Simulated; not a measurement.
**SrLiH3 (Pm-3m): calculation of the dielectric tensor and Born charges in Python**

Aim: a calculation of the dielectric tensor and Born charges, for SrLiH3 (Pm-3m), run from a script.

Computed with the Python package of the program. Level of theory: DFT PBEsol, plane waves, PAW.

## 1. The system

The structure is cubic, space group Pm-3m (No. 221). Conventional cell: a = 4.631 Å, b = 4.631 Å, c = 4.631 Å, α = 90.00°, β = 90.00°, γ = 90.00°. Li (site symmetry m-3m) is surrounded by 12 H at 3.27 Å. Sr (site symmetry m-3m) has 6 H at 2.32 Å as nearest neighbours. H (site symmetry 4/mmm) is surrounded by 2 Sr at 2.32 Å and 4 Li at 3.27 Å.

srlih3.cif, read by the script:

```cif
data_SrLiH3
_cell_length_a 4.630791
_cell_length_b 4.630791
_cell_length_c 4.630791
_cell_angle_alpha 90.00000
_cell_angle_beta 90.00000
_cell_angle_gamma 90.00000
_symmetry_space_group_name_H-M 'P 1'
_symmetry_Int_Tables_number 1
loop_
_symmetry_equiv_pos_as_xyz
'x, y, z'
loop_
_atom_site_label
_atom_site_type_symbol
_atom_site_fract_x
_atom_site_fract_y
_atom_site_fract_z
Li1 Li    0.000000    0.000000    0.000000
Sr2 Sr    0.500000    0.500000    0.500000
H3 H    0.000000    0.500000    0.500000
H4 H    0.500000    0.000000    0.500000
H5 H    0.500000    0.500000    0.000000
```

## 2. The script

eps_srlih3.py

```python
# -*- coding: utf-8 -*-
"""Response of SrLiH3 to an electric field."""

import dft as az
from ase.io import read
import numpy as np

FUNCTIONAL = "pbesol"
MESH = (4, 4, 4)
TOLERANCE = 1e-07
SMEARING = "fixed"

atoms = read("srlih3.cif")
xtal = az.Crystal.from_ase(atoms)

# an insulator: whole occupations
calculation = xtal.calculation()
calculation = calculation.functional(FUNCTIONAL)
calculation = calculation.basis(35 * az.Ry)
calculation = calculation.kpoints(*MESH)
calculation = calculation.scf(tolerance=TOLERANCE)
calculation = calculation.occupations(SMEARING)
calculation = calculation.dielectric()
res = calculation.run(threads=1, pin="off")
response = res.dielectric
eps = np.asarray(response.eps_inf)

values = np.linalg.eigvalsh(eps)
print("principal values of eps_inf:", np.round(values, 3))
print("refractive indices:", np.round(np.sqrt(values), 3))
for site, z in zip(res.lattice.sites, response.zstar_e):
    print(f"{site.symbol:2s} Z* trace/3 = {np.trace(z) / 3:+.3f} e")
print(f"charge neutrality missed by {response.zstar_sum_residual_pre_e:.4f} e before the sum rule")
```

## 3. The calls as engine input

The package turns the script's settings into the engine's input:

```yaml
crystal:
  lattice:
    - [4.630791, 0.0, 0.0]
    - [0.0, 4.630791, 0.0]
    - [0.0, 0.0, 4.630791]
  atoms:
    - { symbol: Li, position: [0.0, 0.0, 0.0] }
    - { symbol: Sr, position: [0.4999999999999999, 0.4999999999999999, 0.4999999999999999] }
    - { symbol: H, position: [0.0, 0.4999999999999999, 0.4999999999999999] }
    - { symbol: H, position: [0.4999999999999999, 0.0, 0.4999999999999999] }
    - { symbol: H, position: [0.4999999999999999, 0.4999999999999999, 0.0] }
basis:
  ecutwfc: 476.19925930478996
kpoints:
  mp_grid:
    grid: [4, 4, 4]
hamiltonian:
  xc: pbesol
scf:
  convergence:
    dr2_threshold: 1.0e-07
  occupations:
    method: fixed
dielectric: {}
```

## 4. Launch

Launch:

```sh
$ python eps_srlih3.py
```

Log:

```text
principal values of eps_inf: [3.778 3.778 3.778]
refractive indices: [1.944 1.944 1.944]
Li Z* trace/3 = +1.424 e
Sr Z* trace/3 = +1.598 e
H  Z* trace/3 = -1.008 e
H  Z* trace/3 = -1.008 e
H  Z* trace/3 = -1.008 e
charge neutrality missed by 0.0038 e before the sum rule
```

Wall time 16 s (1 thread of Arm Neoverse V2, shared host); peak memory 0.51 GiB.

Lines on the test bed's own set-up are left out of the output.

A comment line of the script is reworded here; the code is as run.

## 5. The run's own record

From the engine's report, whether the script printed it or not:

| item | value |
| --- | --- |
| SCF cycles in all | 9 |
| k-points solved | 18 |
| plane waves | 2325 |
| bands | 13 |
| valence electrons | 16 |
| free energy (eV) | -3742.31594 |
| Fermi level (eV) | 0.587 |
| lowest empty less highest filled level on the mesh, by band count (eV) | 1.705 |

## 6. Dielectric response

Electronic dielectric tensor:

```
3.778 0.000 0.000
0.000 3.778 0.000
0.000 0.000 3.778
```

| atom | Z*xx | Z*yy | Z*zz |
| --- | --- | --- | --- |
| Li1 | 1.424 | 1.424 | 1.424 |
| Sr2 | 1.598 | 1.598 | 1.598 |
| H3 | -1.011 | -1.006 | -1.006 |
| H4 | -1.006 | -1.011 | -1.006 |
| H5 | -1.006 | -1.006 | -1.011 |

## 7. What came out

| quantity | value |
| --- | --- |
| free energy | -3742.3159 eV (-748.4632 eV/atom) |
| gap on the mesh | 1.71 eV |
| electronic dielectric constant | 3.78 |
| largest mean Born charge | +1.60 e on Sr |

The mean electronic dielectric constant of 3.78 means a refractive index near 1.94 below the gap, the same along all axes. The ions' share of the static constant isn't in it. On the mesh the gap is 1.71 eV; the true edges may lie between its points. Gaps at this rung are as a rule too small against experiment. What to keep in mind:
- With fixed filling the reported Fermi level is the top filled level among the k-points of the SCF.
- Pressure is positive in compression.
- The structure comes from a database of computed cells and needn't be a stable or known phase.
- This is the electronic (clamped-ion) response; a semilocal gap that is too small tends to raise it. The typed mesh is that of the SCF; the response is solved on denser meshes that the run picks.
